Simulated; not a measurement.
**SrO: a listed cell, distorted in several ways**

How do energy, forces, pressure and gap of SrO change under moves of single atoms, further strains and shifts, swapped elements? Each case is one self-consistent run.

Program: an electronic-structure code. Level of theory: DFT PBEsol, scalar-relativistic, plane waves, PAW. These are calculated values, not measurements.

## (1) Starting point

The structure is hexagonal, space group P6_3/mmc (No. 194). Conventional cell: a = 3.553 Å, b = 3.553 Å, c = 6.217 Å, α = 90.00°, β = 90.00°, γ = 120.00°. Around Sr (site symmetry -6m2) lie 6 O at 2.57 Å. Around O (site symmetry -3m) lie 6 Sr at 2.57 Å.

Structure file:

```xyz
4
Lattice="3.5533 0.0000 0.0000 -1.7766 3.0772 0.0000 0.0000 0.0000 6.2173" Properties=species:S:1:pos:R:3 pbc="T T T"
Sr    0.0000    2.0515    1.5543
Sr    1.7766    1.0257    4.6630
O     0.0000    0.0000    0.0000
O     1.7766    3.0772    3.1087
```

The structure comes from the Materials Project (structure only).

## (2) A distortion of lower symmetry

The change: strain xx, yy, zz, yz, xz, xy = +3.6, +3.3, -2.5, +0.5, -0.9, -0.2 %; atoms moved by 0.03 Å root mean square, at most 0.04 Å.

input.yaml reads:

```yaml
crystal:
  lattice:
    - [3.6818105204, -0.0086344901, -0.0328679148]
    - [-1.848382948, 3.1841808772, 0.032866407]
    - [-0.0575100618, 0.0332004033, 6.0603792275]
  atoms:
    - { symbol: Sr, position: [0.3419321154, 0.6740852671, 0.248552058] }
    - { symbol: Sr, position: [0.6740852671, 0.3419321154, 0.751447942] }
    - { symbol: O, position: [-0.0053966032, -0.0053966032, 0.0] }
    - { symbol: O, position: [-0.0106207793, -0.0106207793, 0.5] }
basis:
  ecutwfc: 420
kpoints:
  mp_grid: { grid: [9, 9, 6] }
hamiltonian:
  xc: pbesol
scf:
  occupations: { method: gaussian, width: 0.02 }
output:
  forces: true
  stress: true
  eigenvalues: true
```

On the command line:

```bash
$ dft run input.yaml --threads 1 --pin off --max-ram 1331MiB --backend cpu --events-out ev --progress --plain --runs-dir out
```

What it wrote, shortened:

```text
Warning: 1 symmetry operations that the atoms keep within the bar at which the run's group was sought (crystal.symmetry.tolerance 1.0e-5, or twice it) were not taken beside the 1 unitary ones that the detection took (of a slab, those that keep its plane). If the more symmetric cell is [...]
Warning: RAYON_NUM_THREADS=1 ignored (pool sized by the plan → 1); use --threads N
[...]
Pseudopotentials: kind: paw
Pseudopotential: Sr, paw, valence charge 10, recommended cutoff 420 eV (normal), Sr.paw
Pseudopotential: O, paw, valence charge 6, recommended cutoff 420 eV (normal), O.paw
Functional definition: PBEsol
[...]
Crystal: 4 atoms, lattice volume = 70.944 Å³
Basis set: ecut = 420 eV, 1377 PW (Γ), exchange–correlation on 50×50×90 points (8 copies of the dense FFT grid, shifted against one another)
Bands: 20, of which v1, the nominal top of the filled ones, is band 16 counted from 1 (15 counted from 0)
Symmetry: 1 space group operations
Space group: P1 (ITA 1), of the structure as read, at distance tolerance 4.1e-5 Å
k-points: 244 of 486 (time reversal used)
[...]
SCF iter   1: F=—  HF=-8111.757349 eV  |F-HF|=—  |Δ(HF+E_count)|=         —  Δρ=1.25e-2  dr2=1.04e-1  ethr=1.77e-3  ⟨swp⟩=9.7  Hψ=32513  notcnv=0
[...]
SCF iter   8: F=-8111.735268 eV  HF=-8111.735268 eV  |F-HF|=1.07e-8  |Δ(HF+E_count)|=   5.62e-8  Δρ=6.34e-6  dr2=2.02e-8  ethr=3.13e-10  ⟨swp⟩=4.0  Hψ=21097  notcnv=0
the search or the solves at the SCF's close seem to have found levels that the self-consistency loop had missed (the run counts 1). By its estimate they hold under 1e-12 electrons; where the run keeps them, the occupations were computed again with them
[...]
SCF converged after 8 iterations
Free energy (F): -8111.735268 eV
[...]
E sigma→0 (E₀):  -8111.735268 eV
Fermi energy:    9.277130 eV
[...]
--- Forces (eV/Å), atoms counted from 1 ---
  atom   1  Sr    -0.07290547    -0.11478280     0.12652365
  atom   2  Sr    -0.06293417    -0.12050433    -0.12652302
  atom   3  O      0.05812494     0.10067807     0.00000705
  atom   4  O      0.07771536     0.13461035    -0.00000742
[...]
--- Stress (GPa, compression-positive) ---
       -8.047276       0.144143       0.493741
        0.144143      -7.879812      -0.285041
        0.493741      -0.285041       1.184226
  P = ⅓ Tr σ = -4.9143 GPa (-49.143 kbar)
--- Band table (eV; the first three rows and the last of 244) ---
  k-point 0: bands = ["-25.0271", "-24.9132", "-8.9664", "-7.5287", "-6.8047", "-6.7994", "-6.7275", "-6.7107", "-6.7043", "-5.3723", "5.1836", "6.7142", "6.7438", "7.0385", "7.0444", "8.0984", "10.4559", "12.6351", "13.3106", "13.9021"]
[...]
```

Wall time 93 s (1 thread of an x86-64 CPU, shared host); peak memory 0.6 GiB.

Sizes of the forces (eV/Å): Sr1 0.19, Sr2 0.19, O3 0.12, O4 0.16.

## (3) One atom moved

Against the listed cell: atom 3 (O) moved by 0.05 Å.

input.yaml reads:

```yaml
crystal:
  lattice:
    - [3.5532880902, 0.0, 0.0]
    - [-1.7766440451, 3.0772377531, 0.0]
    - [0.0, 0.0, 6.21730398]
  atoms:
    - { symbol: Sr, position: [0.33333333, 0.66666667, 0.25] }
    - { symbol: Sr, position: [0.66666667, 0.33333333, 0.75] }
    - { symbol: O, position: [0.0108439539, 0.0091868105, 0.0043539772] }
    - { symbol: O, position: [0.0, 0.0, 0.5] }
basis:
  ecutwfc: 420
kpoints:
  mp_grid: { grid: [9, 9, 6] }
hamiltonian:
  xc: pbesol
scf:
  occupations: { method: gaussian, width: 0.02 }
output:
  forces: true
  stress: true
  eigenvalues: true
  populations: true
  write_density: true
  write_potential: true
  elf: true
  volumetric_format: npy
```

On the command line:

```bash
$ dft run input.yaml --threads 1 --pin off --max-ram 1331MiB --backend cpu --events-out ev --progress --plain --runs-dir out
```

What it wrote, shortened:

```text
Warning: RAYON_NUM_THREADS=1 ignored (pool sized by the plan → 1); use --threads N
[...]
[... 4 set-up lines as earlier in the session ...]
[...]
Crystal: 4 atoms, lattice volume = 67.982 Å³
Basis set: ecut = 420 eV, 1299 PW (Γ), exchange–correlation on 48×48×90 points (8 copies of the dense FFT grid, shifted against one another)
Bands: 20, of which v1, the nominal top of the filled ones, is band 16 counted from 1 (15 counted from 0)
[... 2 set-up lines as earlier in the session ...]
k-points: 244 of 486 (time reversal used)
[...]
E sigma→0 (E₀):  -8111.889387 eV
Fermi energy:    9.782121 eV
[...]
--- Forces (eV/Å), atoms counted from 1 ---
  atom   1  Sr     0.03204022     0.04464833     0.03254579
  atom   2  Sr     0.03049158     0.03564742     0.01970928
  atom   3  O     -0.05218580    -0.06713679    -0.19055755
  atom   4  O     -0.01034598    -0.01315929     0.13830308
[...]
--- Stress (GPa, compression-positive) ---
       -2.190938      -0.013618      -0.003189
       -0.013618      -2.151532       0.026612
       -0.003189       0.026612      -2.755047
  P = ⅓ Tr σ = -2.3658 GPa (-23.658 kbar)
--- Band table (eV; the first three rows and the last of 244) ---
  k-point 0: bands = ["-24.4816", "-24.3223", "-8.6691", "-7.1303", "-6.1812", "-6.1749", "-6.1214", "-6.0554", "-6.0498", "-4.6443", "5.5493", "7.2918", "7.2929", "7.5297", "7.5311", "8.3149", "11.2493", "13.2213", "13.4359", "14.4906"]
[...]
--- Löwdin populations: 4 sites ---
  site symbol       q [e]
     0     Sr      8.3525
     1     Sr      8.3560
     2      O      7.3177
     3      O      7.3175
  spilling = 0.020511 (of n_electrons = 32.000000)
```

Wall time 1.8 min (1 thread of an x86-64 CPU, shared host); peak memory 0.57 GiB.

By site:

```tsv
atom	Löwdin electrons
Sr1	8.35
Sr2	8.36
O3	7.32
O4	7.32
```

The Löwdin counts miss 0.66 of the 32 electrons, which the atomic orbitals do not span, so they are no charges.

Density in a lattice plane of the grid's cell (edges 3.55 and 6.22 Å, at 0.000 of the third edge), which holds O.

Ten even steps from ' ' (0.06 e/Å³) to '@' (7.55 e/Å³):
```
**++::                  ::==
::..                      ..
                            
                            
                            
                            
                            
::..                      ..
##++::                  ::++
@@%%--..              ..--%%
##++::                  ::++
::..                      ..
                            
                            
                            
                            
                            
::::..                  ....
##**--..                ::++
@@%%==..              ..--##
```
Columns run along the first of these edges and rows up along the second, over one cell in 14 and 20 even steps from the bottom left corner. Atoms in the plane (fractional): O at (0.01, 0.00), O at (0.00, 0.50).

ELF in the same plane.

Ten even steps from '0' (0.03) to '9' (0.82):
```
78996200015999
99962000002699
77520124210257
22100368630012
00001589851000
32100368630012
87520123210257
99962000002699
78996200026998
26997300037996
78996200026998
99962000002699
87520124210257
22100368630012
00001589851000
32100368630012
88620123210257
99973000002699
68996200026998
25997300037996
```
Columns run along the first of these edges and rows up along the second, over one cell in 14 and 20 even steps from the bottom left corner. Atoms in the plane (fractional): O at (0.01, 0.00), O at (0.00, 0.50).

Both are smooth fields of the valence electrons: close to the nuclei they are not physical.

Outside the cores ELF peaks at 0.83 in the shell around O, 0.6 Å from O.

## (4) One element swapped, cell strained: Sr → Mg, first probe

The change: Mg takes all sites of Sr, and lengths are scaled by 0.876 as a first guess of the size; strain xx, yy, zz, yz, xz, xy = -1.9, -1.9, -4.9, +0.0, +0.0, +0.0 %.

input.yaml reads:

```yaml
crystal:
  lattice:
    - [3.0530586434, 0.0, 0.0]
    - [-1.5265293217, 2.6440263445, 0.0]
    - [0.0, 0.0, 5.1786711917]
  atoms:
    - { symbol: Mg, position: [0.33333333, 0.66666667, 0.25] }
    - { symbol: Mg, position: [0.66666667, 0.33333333, 0.75] }
    - { symbol: O, position: [0.0, 0.0, 0.0] }
    - { symbol: O, position: [0.0, 0.0, 0.5] }
basis:
  ecutwfc: 420
kpoints:
  mp_grid: { grid: [6, 6, 4] }
hamiltonian:
  xc: pbesol
scf:
  occupations: { method: gaussian, width: 0.1 }
output:
  forces: true
  stress: true
  eigenvalues: true
```

On the command line:

```bash
$ dft run input.yaml --threads 1 --pin off --max-ram 1331MiB --backend cpu --events-out ev --progress --plain --runs-dir out
```

What it wrote, shortened:

```text
[...]
SCF converged after 6 iterations
Free energy (F): -4950.619676 eV
[...]
E sigma→0 (E₀):  -4950.619676 eV
Fermi energy:    8.856124 eV
[...]
--- Forces (eV/Å), atoms counted from 1 ---
  atom   1  Mg     0.00000000     0.00000000     0.00000000
  atom   2  Mg     0.00000000    -0.00000000     0.00000000
  atom   3  O      0.00000000     0.00000000     0.00000000
  atom   4  O      0.00000000     0.00000000     0.00000000
[...]
--- Stress (GPa, compression-positive) ---
      -14.167149       0.000000       0.000000
        0.000000     -14.167149       0.000000
        0.000000       0.000000       0.915852
  P = ⅓ Tr σ = -9.1395 GPa (-91.395 kbar)
--- Band table (eV; the first three rows and the last of 21) ---
  k-point 0: bands = ["-65.5729", "-65.5686", "-32.5296", "-32.5097", "-32.5097", "-32.5049", "-32.5049", "-32.4789", "-9.8775", "-8.6178", "2.2994", "6.3867", "6.3867", "7.0561", "7.0561", "7.5778", "9.8543", "14.8848", "16.0744", "20.6098"]
[...]
```

Wall time 3.7 s (1 thread of an x86-64 CPU, shared host); peak memory 0.3 GiB.

## (5) Substitution of an element, cell strained: Sr → Mg

input.yaml: that of step 4 with these lines changed.

```diff
@@ -13,3 +13,3 @@
 kpoints:
-  mp_grid: { grid: [6, 6, 4] }
+  mp_grid: { grid: [12, 12, 6] }
 hamiltonian:
@@ -17,3 +17,3 @@
 scf:
-  occupations: { method: gaussian, width: 0.1 }
+  occupations: { method: gaussian, width: 0.02 }
 output:
@@ -22 +22,2 @@
   eigenvalues: true
+  populations: true
```

On the command line:

```bash
$ dft run input.yaml --threads 1 --pin off --max-ram 1331MiB --backend cpu --events-out ev --progress --plain --runs-dir out
```

What it wrote, shortened:

```text
Warning: RAYON_NUM_THREADS=1 ignored (pool sized by the plan → 1); use --threads N
[...]
[... 1 set-up line as earlier in the session ...]
Pseudopotential: Mg, paw, valence charge 10, recommended cutoff 420 eV (normal), Mg.paw
[... 2 set-up lines as earlier in the session ...]
[...]
Crystal: 4 atoms, lattice volume = 41.804 Å³
Basis set: ecut = 420 eV, 809 PW (Γ), exchange–correlation on 48×48×72 points (8 copies of the dense FFT grid, shifted against one another)
Bands: 20, of which v1, the nominal top of the filled ones, is band 16 counted from 1 (15 counted from 0)
Symmetry: 24 space group operations
Space group: P63/mmc (ITA 194), of the structure as read, at distance tolerance 3.5e-5 Å
k-points: 76 of 864
[...]
SCF iter   1: F=—  HF=-4950.641564 eV  |F-HF|=—  |Δ(HF+E_count)|=         —  Δρ=1.50e-2  dr2=8.02e-2  ethr=1.77e-3  ⟨swp⟩=6.1  Hψ=6703  notcnv=0
[...]
E sigma→0 (E₀):  -4950.620823 eV
Fermi energy:    8.853479 eV
[...]
--- Forces (eV/Å), atoms counted from 1 ---
  atom   1  Mg    -0.00000000     0.00000000     0.00000000
  atom   2  Mg     0.00000000    -0.00000000     0.00000000
  atom   3  O      0.00000000    -0.00000000     0.00000000
  atom   4  O      0.00000000     0.00000000     0.00000000
[...]
--- Stress (GPa, compression-positive) ---
      -14.160916       0.000000       0.000000
       -0.000000     -14.160916       0.000000
        0.000000       0.000000       0.921435
  P = ⅓ Tr σ = -9.1335 GPa (-91.335 kbar)
--- Band table (eV; the first three rows and the last of 76) ---
  k-point 0: bands = ["-65.5724", "-65.5682", "-32.5292", "-32.5093", "-32.5093", "-32.5045", "-32.5045", "-32.4785", "-9.8787", "-8.6192", "2.2986", "6.3854", "6.3854", "7.0547", "7.0547", "7.5765", "9.8538", "14.8843", "16.0736", "20.6095"]
[...]
--- Löwdin populations: 4 sites ---
  site symbol       q [e]
     0     Mg      8.4996
     1     Mg      8.4996
     2      O      7.3371
     3      O      7.3371
  spilling = 0.010205 (of n_electrons = 32.000000)
```

Run time: 8.8 s. Hardware: 1 thread of an x86-64 CPU, shared host; peak memory 0.34 GiB.

Per atom:

```tsv
atom	Löwdin electrons
Mg1	8.50
Mg2	8.50
O3	7.34
O4	7.34
```

The Löwdin counts miss 0.33 of the 32 electrons, which the atomic orbitals do not span, so they are no charges.

## (6) A distortion of lower symmetry

The change: strain xx, yy, zz, yz, xz, xy = +2.6, +2.6, +5.6, +0.0, +0.0, +0.0 %; atoms moved by 0.06 Å root mean square, at most 0.06 Å.

input.yaml reads:

```yaml
crystal:
  lattice:
    - [3.6441456667, 0.0, 0.0]
    - [-1.8220728333, 3.1559227224, 0.0]
    - [0.0, 0.0, 6.5627995622]
  atoms:
    - { symbol: Sr, position: [0.33333333, 0.66666667, 0.2596504852] }
    - { symbol: Sr, position: [0.66666667, 0.33333333, 0.7596504852] }
    - { symbol: O, position: [0.0, 0.0, -0.0096504852] }
    - { symbol: O, position: [0.0, 0.0, 0.4903495148] }
basis:
  ecutwfc: 420
kpoints:
  mp_grid: { grid: [9, 9, 6] }
hamiltonian:
  xc: pbesol
scf:
  occupations: { method: gaussian, width: 0.02 }
output:
  forces: true
  stress: true
  eigenvalues: true
```

On the command line:

```bash
$ dft run input.yaml --threads 1 --pin off --max-ram 1331MiB --backend cpu --events-out ev --progress --plain --runs-dir out
```

What it wrote, shortened:

```text
Warning: RAYON_NUM_THREADS=1 ignored (pool sized by the plan → 1); use --threads N
[...]
[... 4 set-up lines as earlier in the session ...]
[...]
Crystal: 4 atoms, lattice volume = 75.476 Å³
Basis set: ecut = 420 eV, 1485 PW (Γ), exchange–correlation on 50×50×90 points (8 copies of the dense FFT grid, shifted against one another)
Bands: 20, of which v1, the nominal top of the filled ones, is band 16 counted from 1 (15 counted from 0)
Symmetry: 12 space group operations
Space group: P63mc (ITA 186), of the structure as read, at distance tolerance 4.2e-5 Å
k-points: 48 of 486 (time reversal used)
[...]
SCF iter   6: F=-8111.566352 eV  HF=-8111.566352 eV  |F-HF|=6.90e-8  |Δ(HF+E_count)|=   9.97e-7  Δρ=8.34e-6  dr2=7.11e-8  ethr=3.13e-10  ⟨swp⟩=4.5  Hψ=4948  notcnv=0
[...]
SCF converged after 6 iterations
Free energy (F): -8111.566352 eV
[...]
E sigma→0 (E₀):  -8111.566352 eV
Fermi energy:    8.278387 eV
[...]
--- Forces (eV/Å), atoms counted from 1 ---
  atom   1  Sr     0.00000000     0.00000000    -0.06506498
  atom   2  Sr    -0.00000000    -0.00000000    -0.06506498
  atom   3  O     -0.00000000    -0.00000000     0.06505161
  atom   4  O      0.00000000     0.00000000     0.06505161
[...]
--- Stress (GPa, compression-positive) ---
       -6.692391      -0.000000      -0.000000
       -0.000000      -6.692391      -0.000000
       -0.000000      -0.000000     -13.045644
  P = ⅓ Tr σ = -8.8101 GPa (-88.101 kbar)
--- Band table (eV; the first three rows and the last of 48) ---
  k-point 0: bands = ["-25.9383", "-25.8782", "-9.5110", "-8.1690", "-7.6978", "-7.6978", "-7.6634", "-7.6634", "-7.5860", "-6.2465", "4.6449", "6.3518", "6.3518", "6.5520", "6.5520", "7.0093", "9.5475", "11.8250", "12.1009", "13.1234"]
[...]
```

Wall time 15 s (1 thread of an x86-64 CPU, shared host); peak memory 0.38 GiB.

## (7) Results

```
step                                                case  energy (meV/atom)  pressure (GPa)  largest force (eV/Å)  gap on the mesh (eV)
   2                      a distortion of lower symmetry               +0.0            -4.9                  0.19                  2.36
   3                                      one atom moved              -38.5            -2.4                  0.21                  2.93
   5  substitution of an element, cell strained: Sr → Mg                n/a            -9.1                  0.00                  2.00
   6                      a distortion of lower symmetry              +42.2            -8.8                  0.07                  2.54
```

Energies are counted from step 2, with the smearing taken to zero. Other atoms or functionals have another zero of energy (n/a). 

Among the distorted cells of the listed formula and level the largest force, 0.21 eV/Å, acts on O3 in step 3. Among the distorted cells of the listed formula and level the gap runs from 2.36 eV to 2.93 eV.

These are semilocal Kohn-Sham gaps, which aren't the measured quantity. Such gaps usually fall short of the measured ones.
